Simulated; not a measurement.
# SiRu2: a trial structure relaxed, part 3 of 4

Where does SiRu2 go from the start given, structure listed in a database for this formula (Pnma, No. 62)?

DFT PBE, scalar-relativistic, plane waves, PAW. The steps go on from the part before.

## (4) Relaxing cell and atoms

input.yaml reads:

```yaml
crystal:
  lattice:
    - [5.3039955378, 0.0, 0.0]
    - [0.0, 4.0282254697, 0.0]
    - [0.0, 0.0, 7.449566003]
  atoms:
    - { symbol: Si, position: [0.2990645413, 0.25, 0.9019507218] }
    - { symbol: Si, position: [0.7009354587, 0.75, 0.0980492782] }
    - { symbol: Si, position: [0.7990645413, 0.25, 0.5980492782] }
    - { symbol: Si, position: [0.2009354587, 0.75, 0.4019507218] }
    - { symbol: Ru, position: [0.5139521178, 0.75, 0.7880104277] }
    - { symbol: Ru, position: [0.4860478822, 0.25, 0.2119895723] }
    - { symbol: Ru, position: [0.0139521178, 0.75, 0.7119895723] }
    - { symbol: Ru, position: [0.9860478822, 0.25, 0.2880104277] }
    - { symbol: Ru, position: [0.8329567565, 0.25, 0.9356146083] }
    - { symbol: Ru, position: [0.1670432435, 0.75, 0.0643853917] }
    - { symbol: Ru, position: [0.3329567565, 0.25, 0.5643853917] }
    - { symbol: Ru, position: [0.6670432435, 0.75, 0.4356146083] }
basis:
  ecutwfc: 420
kpoints:
  mp_grid: { grid: [8, 10, 6] }
hamiltonian:
  xc: pbe
scf:
  occupations: { method: gaussian, width: 0.1 }
output:
  forces: true
  stress: true
  eigenvalues: true
relax:
  adjacent_minimum: "off"
  f_tol: 0.01
  max_steps: 80
  cell: { stress_tol: 0.05 }
```

Command:

```sh
dft run input.yaml --threads 1 --pin off --max-ram 2560MiB --backend cpu --events-out ev --progress --plain --runs-dir out
```

Output:

```text
Warning: RAYON_NUM_THREADS=1 ignored (pool sized by the plan → 1); use --threads N
Engine: dft, x86_64-unknown-linux-gnu
Pseudopotentials: kind: paw
Pseudopotential: Si, paw, valence charge 4, recommended cutoff 420 eV (normal), Si.paw
Pseudopotential: Ru, paw, valence charge 16, recommended cutoff 420 eV (normal), Ru.paw
Functional definition: PBE
  parameter kappa = 0.804
  parameter beta = 0.06672455060314922
  exchange = pbe_x(kappa = kappa, mu = beta*pi^2/3)
  correlation = pbe_c(beta = beta)
Crystal: 12 atoms, lattice volume = 159.165 Å³
Basis set: ecut = 420 eV, 3105 PW (Γ), exchange–correlation on 72×54×100 points (8 copies of the dense FFT grid, shifted against one another)
Bands: 87, of which v1, the nominal top of the filled ones, is band 72 counted from 1 (71 counted from 0)
Symmetry: 8 space group operations
Space group: Pnma (ITA 62), of the structure as read, at distance tolerance 5.4e-5 Å
k-points: 120 of 480
Non-local potential: Si, projectors of the file, l = 0: 2, l = 1: 2, l = 2: 2
Non-local potential: Ru, projectors of the file, l = 0: 3, l = 1: 2, l = 2: 2, l = 3: 1
PAW form: soft (Blöchl's): semilocal exchange-correlation on the pseudo side does not see the compensation charge
PAW one-centre angular grid: Si, 110 points (default); XC on 64 Gauss nodes
PAW one-centre angular grid: Ru, 590 points (default); XC on 64 Gauss nodes
Initial density: superposition of atomic densities (neutral atoms: chi_scale 0, normalization atom), corrected by the library's trained network
Initial wavefunctions: pseudopotential atomic-orbital guess
Functional: x = pbe(κ = 0.804, μ = 0.2195149727645171), c = pbe(β = 0.06672455060314922)
SCF iter   1: F=—  HF=-49577.409696 eV  |F-HF|=—  |Δ(HF+E_count)|=         —  Δρ=1.00e-2  dr2=5.60e-2  ethr=1.77e-3  ⟨swp⟩=5.3  Hψ=36873  notcnv=0  defer=85
preconditioner: auto → Kerker (q_TF=auto, 2.683 Å⁻¹)  [metal: Δε(μ)=0.005 eV  Ē_g=5.891 eV  σ=0.100 eV  W_gap=0.03  n_scr=52 (ndim 8)  ℏωp=26.3 eV  f_vac=0.000  D(μ)=9.47/eV (n_scr^D=90)]
SCF iter   2: F=—  HF=-49577.408132 eV  |F-HF|=—  |Δ(HF+E_count)|=   1.56e-3  Δρ=5.23e-3  dr2=1.61e-2  ethr=3.89e-5  ⟨swp⟩=1.6  Hψ=12285  notcnv=0  defer=98
SCF iter   3: F=—  HF=-49577.408699 eV  |F-HF|=—  |Δ(HF+E_count)|=   5.67e-4  Δρ=6.99e-4  dr2=3.67e-4  ethr=1.12e-5  ⟨swp⟩=2.6  Hψ=17520  notcnv=0  defer=98
SCF iter   4: F=—  HF=-49577.408731 eV  |F-HF|=—  |Δ(HF+E_count)|=   3.15e-5  Δρ=1.08e-4  dr2=1.15e-5  ethr=2.55e-7  ⟨swp⟩=2.6  Hψ=18119  notcnv=0  defer=98
SCF iter   5: F=—  HF=-49577.408714 eV  |F-HF|=—  |Δ(HF+E_count)|=   1.69e-5  Δρ=3.26e-5  dr2=1.24e-6  ethr=7.98e-9  ⟨swp⟩=2.3  Hψ=17243  notcnv=0  defer=98
SCF iter   6: F=-49577.408714 eV  HF=-49577.408714 eV  |F-HF|=1.78e-8  |Δ(HF+E_count)|=   7.59e-8  Δρ=6.99e-6  dr2=5.00e-8  ethr=6.94e-11  ⟨swp⟩=8.1  Hψ=47562  notcnv=0
SCF 1 converged in 6 iterations: F = -49577.408714 eV  dr2 = 5.00e-8
relax step   1: F+E_penalty+E_count = -49577.40871367 eV  Δ(F+E_penalty+E_count) = +0.000e0 eV  max|allowed force component| = 8.814e-2 eV/Å  Δτ_max = 0.0000 Å  P = -0.104 GPa  Ω = 159.165 Å³  (6 SCF iters, dr2 threshold 1.00e-7 eV, accepted)
Crystal: 12 atoms, lattice volume = 158.977 Å³
Initial density: handed on by an earlier stage of this run
Initial wavefunctions: those handed on with the density
iter 1 solved again at ethr=3.21e-7 eV; its pass at ethr=3.10e-3 eV (dr2=4.63e-4 eV) is discarded
SCF iter   1: F=—  HF=-49577.409797 eV  |F-HF|=—  |Δ(HF+E_count)|=         —  Δρ=7.67e-4  dr2=4.82e-4  ethr=3.21e-7  ⟨swp⟩=2.0  Hψ=41885  notcnv=0
preconditioner: auto → Kerker (q_TF=auto, 2.684 Å⁻¹)  [metal: Δε(μ)=0.003 eV  Ē_g=5.897 eV  σ=0.100 eV  W_gap=0.02  n_scr=52 (ndim 8)  ℏωp=26.3 eV  f_vac=0.000  D(μ)=9.52/eV (n_scr^D=90)]
SCF iter   2: F=—  HF=-49577.409716 eV  |F-HF|=—  |Δ(HF+E_count)|=   8.08e-5  Δρ=4.47e-4  dr2=1.86e-4  ethr=3.21e-7  ⟨swp⟩=1.0  Hψ=10440  notcnv=0
SCF iter   3: F=—  HF=-49577.409670 eV  |F-HF|=—  |Δ(HF+E_count)|=   4.58e-5  Δρ=4.97e-5  dr2=4.56e-6  ethr=1.29e-7  ⟨swp⟩=2.8  Hψ=15009  notcnv=0
iter 4 did not close the SCF: its close was put off for the readings that it lacked (scf_convergence_deferred on its scf_iter line)
SCF iter   4: F=-49577.409669 eV  HF=-49577.409669 eV  |F-HF|=7.54e-8  |Δ(HF+E_count)|=   1.18e-6  Δρ=1.13e-5  dr2=1.69e-7  ethr=3.16e-9  ⟨swp⟩=2.0  Hψ=15148  notcnv=0
iter 5 did not close the SCF: its close was put off for the readings that it lacked (scf_convergence_deferred on its scf_iter line)
SCF iter   5: F=-49577.409669 eV  HF=-49577.409669 eV  |F-HF|=5.06e-9  |Δ(HF+E_count)|=   2.05e-8  Δρ=2.82e-6  dr2=1.18e-8  ethr=1.17e-10  ⟨swp⟩=2.0  Hψ=14974  notcnv=0
SCF iter   6: F=-49577.409669 eV  HF=-49577.409669 eV  |F-HF|=1.38e-10  |Δ(HF+E_count)|=   2.39e-9  Δρ=7.48e-7  dr2=6.32e-10  ethr=8.23e-12  ⟨swp⟩=1.0  Hψ=29818  notcnv=0
SCF 2 converged in 6 iterations: F = -49577.409669 eV  dr2 = 6.32e-10
relax step   2: F+E_penalty+E_count = -49577.40966921 eV  Δ(F+E_penalty+E_count) = -9.555e-4 eV  max|allowed force component| = 3.017e-2 eV/Å  Δτ_max = 0.0060 Å  P = +0.134 GPa  Ω = 158.977 Å³  energy of the carried Pulay correction = +7.139e-5 eV  (6 SCF iters, dr2 threshold 4.86e-7 eV, accepted)
Crystal: 12 atoms, lattice volume = 159.073 Å³
iter 1 solved again at ethr=5.13e-8 eV; its pass at ethr=3.10e-3 eV (dr2=7.39e-5 eV) is discarded
SCF iter   1: F=—  HF=-49577.410149 eV  |F-HF|=—  |Δ(HF+E_count)|=         —  Δρ=3.13e-4  dr2=8.34e-5  ethr=5.13e-8  ⟨swp⟩=3.0  Hψ=42191  notcnv=0
preconditioner: auto → Kerker (q_TF=auto, 2.683 Å⁻¹)  [metal: Δε(μ)=0.004 eV  Ē_g=5.892 eV  σ=0.100 eV  W_gap=0.02  n_scr=52 (ndim 8)  ℏωp=26.3 eV  f_vac=0.000  D(μ)=9.52/eV (n_scr^D=90)]
SCF iter   2: F=—  HF=-49577.410122 eV  |F-HF|=—  |Δ(HF+E_count)|=   2.69e-5  Δρ=1.76e-4  dr2=2.73e-5  ethr=5.13e-8  ⟨swp⟩=1.0  Hψ=10440  notcnv=0
SCF iter   3: F=—  HF=-49577.410116 eV  |F-HF|=—  |Δ(HF+E_count)|=   6.49e-6  Δρ=2.24e-5  dr2=5.70e-7  ethr=1.90e-8  ⟨swp⟩=2.0  Hψ=14319  notcnv=0
iter 4 did not close the SCF: its close was put off for the readings that it lacked (scf_convergence_deferred on its scf_iter line)
SCF iter   4: F=-49577.410116 eV  HF=-49577.410116 eV  |F-HF|=1.71e-8  |Δ(HF+E_count)|=   1.30e-7  Δρ=4.67e-6  dr2=3.30e-8  ethr=3.96e-10  ⟨swp⟩=2.0  Hψ=14891  notcnv=0
iter 5 did not close the SCF: its close was put off for the readings that it lacked (scf_convergence_deferred on its scf_iter line)
SCF iter   5: F=-49577.410116 eV  HF=-49577.410116 eV  |F-HF|=1.22e-9  |Δ(HF+E_count)|=   5.36e-9  Δρ=1.26e-6  dr2=2.40e-9  ethr=2.29e-11  ⟨swp⟩=2.0  Hψ=18535  notcnv=0
SCF iter   6: F=-49577.410116 eV  HF=-49577.410116 eV  |F-HF|=4.37e-11  |Δ(HF+E_count)|=  4.87e-10  Δρ=2.19e-7  dr2=8.31e-11  ethr=1.67e-12  ⟨swp⟩=1.0  Hψ=26926  notcnv=0
SCF 3 converged in 6 iterations: F = -49577.410116 eV  dr2 = 8.31e-11
relax step   3: F+E_penalty+E_count = -49577.41011574 eV  Δ(F+E_penalty+E_count) = -4.465e-4 eV  max|allowed force component| = 9.213e-3 eV/Å  Δτ_max = 0.0019 Å  P = -0.010 GPa  Ω = 159.073 Å³  energy of the carried Pulay correction = +3.486e-5 eV  (6 SCF iters, dr2 threshold 4.25e-7 eV, accepted)
[... 11 lines left out ...]
relax step   4: F+E_penalty+E_count = -49577.41016129 eV  Δ(F+E_penalty+E_count) = -4.556e-5 eV  max|allowed force component| = 6.265e-3 eV/Å  Δτ_max = 0.0014 Å  P = +0.062 GPa  Ω = 159.038 Å³  energy of the carried Pulay correction = +4.809e-5 eV  (6 SCF iters, dr2 threshold 6.84e-9 eV, accepted)
[... 12 lines left out ...]
relax step   5: F+E_penalty+E_count = -49577.41015702 eV  Δ(F+E_penalty+E_count) = +4.276e-6 eV  max|allowed force component| = 2.898e-3 eV/Å  Δτ_max = 0.0006 Å  P = -0.011 GPa  Ω = 159.080 Å³  energy of the carried Pulay correction = +3.221e-5 eV  (6 SCF iters, dr2 threshold 1.20e-8 eV, accepted)
Initial wavefunctions: pseudopotential atomic-orbital guess (no wavefunctions were taken with the density)
iter 1 solved again at ethr=1.17e-7 eV; its pass at ethr=3.10e-3 eV (dr2=1.69e-4 eV) is discarded
SCF iter   1: F=—  HF=-49577.410138 eV  |F-HF|=—  |Δ(HF+E_count)|=         —  Δρ=4.24e-6  dr2=1.31e-8  ethr=1.17e-7  ⟨swp⟩=3.0  Hψ=66386  notcnv=0
eigensolver tolerance schedule: the retry pair's looser diagonalisation over-reported the residual by 12918.98 of it (diagonalisation noise at 0.95 of the residual, at the tolerance the schedule requests for it); recorded, not acted on — ethr = c·dr2/N_el stays at c = 1.0e-1
SCF iter   2: F=—  HF=-49577.410123 eV  |F-HF|=—  |Δ(HF+E_count)|=   1.55e-5  Δρ=2.03e-6  dr2=2.28e-9  ethr=9.07e-12  ⟨swp⟩=3.0  Hψ=27065  notcnv=0
SCF iter   3: F=—  HF=-49577.410123 eV  |F-HF|=—  |Δ(HF+E_count)|=  4.29e-10  Δρ=1.31e-6  dr2=9.94e-10  ethr=1.59e-12  ⟨swp⟩=1.0  Hψ=10440  notcnv=0
iter 4 did not close the SCF: its close was put off for the readings that it lacked (scf_convergence_deferred on its scf_iter line)
SCF iter   4: F=-49577.410123 eV  HF=-49577.410123 eV  |F-HF|=2.91e-11  |Δ(HF+E_count)|=  3.78e-10  Δρ=1.91e-7  dr2=4.28e-11  ethr=1.00e-12  ⟨swp⟩=1.3  Hψ=12504  notcnv=0
iter 5 did not close the SCF: its close was put off for the readings that it lacked (scf_convergence_deferred on its scf_iter line)
SCF iter   5: F=-49577.410123 eV  HF=-49577.410123 eV  |F-HF|=7.28e-12  |Δ(HF+E_count)|=  7.28e-12  Δρ=7.43e-8  dr2=6.48e-12  ethr=1.00e-12  ⟨swp⟩=1.0  Hψ=10440  notcnv=0
iter 6 did not close the SCF: its close was put off for the readings that it lacked (scf_convergence_deferred on its scf_iter line)
SCF iter   6: F=-49577.410123 eV  HF=-49577.410123 eV  |F-HF|=0.00e0  |Δ(HF+E_count)|=  7.28e-12  Δρ=3.06e-8  dr2=1.08e-12  ethr=1.00e-12  ⟨swp⟩=1.0  Hψ=10440  notcnv=0
iter 7 did not close the SCF: its close was put off for the readings that it lacked (scf_convergence_deferred on its scf_iter line)
SCF iter   7: F=-49577.410123 eV  HF=-49577.410123 eV  |F-HF|=0.00e0  |Δ(HF+E_count)|=    0.00e0  Δρ=1.36e-8  dr2=2.07e-13  ethr=1.00e-12  ⟨swp⟩=1.0  Hψ=10440  notcnv=0
SCF iter   8: F=-49577.410123 eV  HF=-49577.410123 eV  |F-HF|=1.46e-11  |Δ(HF+E_count)|=  1.46e-11  Δρ=4.69e-9  dr2=2.16e-14  ethr=1.00e-12  ⟨swp⟩=1.8  Hψ=21942  notcnv=0
SCF 6 converged in 8 iterations: F = -49577.410123 eV  dr2 = 2.16e-14
relax step   6: F+E_penalty+E_count = -49577.41012264 eV  Δ(F+E_penalty+E_count) = +3.438e-5 eV  max|allowed force component| = 2.898e-3 eV/Å  Δτ_max = 0.0000 Å  P = -0.011 GPa  Ω = 159.080 Å³  stress off target by 2.03e-2 GPa  SCF on the basis re-selected at this cell (its energy is not comparable with the rows above)  (8 SCF iters)
basis re-selected at this cell: Δ(F+E_penalty+E_count) = +3.438e-5 eV, ΔP = +0.000 GPa vs the last step (what re-selecting the basis moved, of the pressure what is left beyond the Pulay correction that the steps carried, after the strain that the cell walked since its last selection, with what the two solves' SCF thresholds leave and, on support functions, any second-order correction that the steps lacked; it is no measure of the basis error at this ecutwfc). This SCF's stress stands 2.03e-2 GPa from its target on what of the cell is left free (relax.cell.stress_tol is 5.00e-2 GPa) and its largest allowed force component is 2.90e-3 eV/Å (relax.f_tol is 1.00e-2 eV/Å): within both
SCF converged after 8 iterations
Free energy (F): -49577.410123 eV
Harris-Foulkes:  -49577.410123 eV  (|F-HF|=1.46e-11)
Internal energy: -49577.362449 eV  (E = F + TS)
E sigma→0 (E₀):  -49577.386286 eV
Entropy (-TS):   -0.047673 eV (-3.973 meV/atom)
Fermi energy:    19.658165 eV
--- Per-component energies (eV) ---
  E_band       = -650.332062
  E_kinetic    = 4303.966048
  E_local      = -12488.142790  (includes V_loc(G=0)·N_el)
  E_nonlocal   = 2850.314269
  E_hartree    = 4293.037079
  E_xc         = -1754.844756
  E_vxc        = -2114.029380  (∫ρ·V_xc dr)
  E_paw        = -29740.710513  (= ΣΔE_a)
  E_vpaw       = -1788.513053  (= ΣTr[D̂ρ^β])
  E_aug_tail   = -0.001321  (compensation charges beyond the density's cutoff)
  E_ewald      = -17040.980465
  E_smearing   = -0.047673  (= −TS)
  E_closure    = 0.000000  (closes the sum)
  Σ components = -49577.410123   (vs F -49577.410123, Δ=0.00e0)
--- Forces (eV/Å), atoms counted from 1 ---
  atom   1  Si     0.00158599    -0.00000000     0.00033122
  atom   2  Si    -0.00158599     0.00000000    -0.00033122
  atom   3  Si     0.00158599    -0.00000000    -0.00033122
  atom   4  Si    -0.00158599     0.00000000     0.00033122
  atom   5  Ru     0.00004491    -0.00000000     0.00289843
  atom   6  Ru    -0.00004491     0.00000000    -0.00289843
  atom   7  Ru     0.00004491    -0.00000000    -0.00289843
  atom   8  Ru    -0.00004491     0.00000000     0.00289843
  atom   9  Ru     0.00158519    -0.00000000     0.00056615
  atom  10  Ru    -0.00158519    -0.00000000    -0.00056615
  atom  11  Ru     0.00158519     0.00000000    -0.00056615
  atom  12  Ru    -0.00158519    -0.00000000     0.00056615
  max |Σ_I F_I| component: 1.59e-17 eV/Å
--- Stress (GPa, compression-positive) ---
       -0.009556       0.000000       0.000000
        0.000000      -0.020316       0.000000
        0.000000       0.000000      -0.003872
  P = ⅓ Tr σ = -0.0112 GPa (-0.112 kbar)
--- Band table (eV; the first three rows and the last of 120) ---
  k-point 0: bands = ["-52.8968", "-52.8508", "-52.8353", "-52.8079", "-52.8033", "-52.7949", "-52.7933", "-52.7861", "-23.2655", "-23.1974", "-23.1196", "-23.0657", "-23.0316", "-23.0164", "-22.9449", "-22.9357", "-22.9091", "-22.9070", "-22.8802", "-22.8670", "-22.7831", "-22.7827", "-22.7607", "-22.7559", "-22.7394", "-22.7142", "-22.7108", "-22.6732", "-22.6685", "-22.6422", "-22.6270", "-22.6173", "8.5246", "10.4629", "10.5450", "11.5842", "13.4390", "14.0048", "14.0336", "14.1115", "14.5481", "14.8131", "14.8711", "15.0751", "15.0948", "15.1488", "15.2093", "15.2926", "15.8391", "15.8941", "16.0435", "16.4928", "16.6064", "16.7998", "17.1539", "17.5618", "17.6048", "17.6064", "17.9233", "17.9365", "18.3657", "18.3862", "18.4441", "18.6474", "18.6724", "18.8394", "18.9806", "19.1072", "19.1937", "19.3425", "19.3731", "19.4806", "19.8324", "20.0762", "20.3782", "20.5747", "20.6063", "20.8861", "21.7488", "22.1020", "22.2551", "23.1338", "23.6658", "23.7113", "24.7303", "24.8287", "24.8347"]
  k-point 1: bands = ["-52.8950", "-52.8587", "-52.8278", "-52.8080", "-52.8030", "-52.7947", "-52.7934", "-52.7876", "-23.2618", "-23.2030", "-23.1183", "-23.0565", "-23.0364", "-23.0270", "-22.9329", "-22.9296", "-22.9273", "-22.9260", "-22.8560", "-22.8525", "-22.7883", "-22.7867", "-22.7639", "-22.7441", "-22.7386", "-22.7226", "-22.7151", "-22.6768", "-22.6645", "-22.6394", "-22.6294", "-22.6184", "8.6037", "10.0963", "10.8105", "11.5352", "13.5491", "14.0664", "14.1090", "14.1410", "14.4827", "14.7550", "14.8090", "15.0297", "15.1731", "15.1817", "15.2785", "15.2807", "15.8411", "15.8830", "15.9528", "16.0967", "16.8444", "17.0046", "17.0611", "17.3227", "17.5272", "17.5829", "17.9844", "18.1375", "18.1850", "18.3612", "18.5211", "18.6094", "18.6863", "18.9244", "19.0599", "19.2192", "19.2556", "19.2688", "19.3846", "19.6273", "19.8646", "19.9732", "20.4316", "20.5289", "20.6232", "21.1911", "21.4970", "22.0356", "22.5598", "22.9520", "23.4164", "23.7096", "24.3071", "24.6192", "25.2249"]
  k-point 2: bands = ["-52.8897", "-52.8706", "-52.8174", "-52.8086", "-52.8019", "-52.7944", "-52.7941", "-52.7917", "-23.2510", "-23.2174", "-23.1112", "-23.0684", "-23.0324", "-23.0136", "-22.9645", "-22.9613", "-22.9160", "-22.9074", "-22.8237", "-22.8229", "-22.7954", "-22.7942", "-22.7749", "-22.7475", "-22.7361", "-22.7239", "-22.7217", "-22.6844", "-22.6566", "-22.6361", "-22.6332", "-22.6216", "8.8336", "9.6341", "11.0386", "11.4067", "13.7771", "14.1437", "14.2295", "14.3577", "14.4143", "14.5598", "14.7392", "14.9259", "15.2529", "15.2604", "15.2650", "15.3576", "15.7588", "15.8476", "15.8500", "15.8697", "16.8739", "16.9057", "16.9409", "17.0514", "17.5437", "17.7146", "18.0244", "18.0878", "18.2979", "18.3759", "18.4976", "18.6382", "18.8208", "19.0446", "19.1335", "19.1423", "19.3580", "19.3763", "19.4081", "19.7635", "19.9883", "20.0198", "20.4243", "20.6267", "20.7394", "21.0443", "21.7744", "21.8965", "22.1819", "23.0970", "23.4489", "23.4822", "23.7066", "24.3046", "25.6075"]
  k-point 119: bands = ["-52.8361", "-52.8361", "-52.8361", "-52.8361", "-52.8057", "-52.8057", "-52.8057", "-52.8057", "-23.1181", "-23.1181", "-23.1181", "-23.1181", "-23.0222", "-23.0222", "-23.0222", "-23.0222", "-22.9190", "-22.9190", "-22.9190", "-22.9190", "-22.7402", "-22.7402", "-22.7402", "-22.7402", "-22.7036", "-22.7036", "-22.7036", "-22.7036", "-22.6641", "-22.6641", "-22.6641", "-22.6641", "11.0485", "11.0485", "11.0485", "11.0485", "13.4247", "13.4247", "13.4247", "13.4247", "15.2799", "15.2799", "15.2799", "15.2799", "15.7832", "15.7832", "15.7832", "15.7832", "16.3248", "16.3248", "16.3248", "16.3248", "16.5858", "16.5858", "16.5858", "16.5858", "17.2336", "17.2336", "17.2336", "17.2336", "18.1061", "18.1061", "18.1061", "18.1061", "18.5292", "18.5292", "18.5292", "18.5292", "19.0296", "19.0296", "19.0296", "19.0296", "19.5876", "19.5876", "19.5876", "19.5876", "21.1746", "21.1746", "21.1746", "21.1746", "22.9299", "22.9299", "22.9299", "22.9299", "24.5749", "24.5749", "24.5749"]
--- Relaxed structure (5 steps of the walk, 5 accepted, 1 SCFs on fresh bases) ---
  F+E_penalty+E_count = -49577.41012264 eV   max|allowed force component| = 2.898e-3 eV/Å   (the final SCF, on the basis selected at the relaxed cell)
  cell:  # Å, volume = 159.0801 Å³
    - [5.303784899092541, -5.183546892194221e-34, -1.88492005182256e-33]
    - [-3.936748337307593e-34, 4.0300679366855405, 5.368293187237627e-35]
    - [-2.647409213768056e-33, 9.927809335052014e-35, 7.4424786311697435]
  atoms:
    - { symbol: Si, position: [0.29920468497364233, 0.25, 0.9017626807508141] }
    - { symbol: Si, position: [0.7007953150263578, 0.7499999999999999, 0.09823731924918595] }
    - { symbol: Si, position: [0.7992046849736423, 0.25, 0.5982373192491861] }
    - { symbol: Si, position: [0.20079531502635772, 0.7499999999999999, 0.40176268075081406] }
    - { symbol: Ru, position: [0.5139889714563117, 0.7499999999999999, 0.7879223938145695] }
    - { symbol: Ru, position: [0.48601102854368844, 0.25, 0.21207760618543034] }
    - { symbol: Ru, position: [0.013988971456311507, 0.7499999999999999, 0.7120776061854305] }
    - { symbol: Ru, position: [0.9860110285436884, 0.25, 0.2879223938145697] }
    - { symbol: Ru, position: [0.8333734106005148, 0.25, 0.9348487447110724] }
    - { symbol: Ru, position: [0.16662658939948505, 0.7499999999999999, 0.06515125528892758] }
    - { symbol: Ru, position: [0.3333734106005149, 0.25, 0.5651512552889278] }
    - { symbol: Ru, position: [0.6666265893994852, 0.7499999999999999, 0.4348487447110725] }
```

It took 5.6 min on 1 thread of Intel Xeon 6975P-C (Granite Rapids), shared host; peak memory 1.3 GiB.

The steps of the relaxation:

```
step  energy from step 1 (eV/cell)  largest force component (eV/Å)  pressure (GPa)  volume (Å³)
   1                        0.0000                          0.0881           -0.10       159.17
   2                       -0.0010                          0.0302            0.13       158.98
   3                       -0.0014                          0.0092           -0.01       159.07
   4                       -0.0014                          0.0063            0.06       159.04
   5                       -0.0014                          0.0029           -0.01       159.08
   6                       -0.0014                          0.0029           -0.01       159.08
```

Step 1 is the start. Step 6 repeats the geometry before it on a plane-wave basis chosen anew for that cell, so its energy need not be comparable with the rows above.

|  | before | after | change |
| --- | --- | --- | --- |
| a (Å) | 5.304 | 5.304 | 0.0 % |
| b (Å) | 4.028 | 4.030 | 0.0 % |
| c (Å) | 7.450 | 7.442 | -0.1 % |
| volume (Å³/atom) | 13.26 | 13.26 | -0.1 % |
| shortest distance (Å) | 2.452 | 2.456 | +0.2 % |
| space group (0.01 Å) | Pnma | Pnma | same |

The run keeps the 8 symmetry operations of the start, so it could not have lowered the symmetry.

(Part 3 of 4 ends here.)
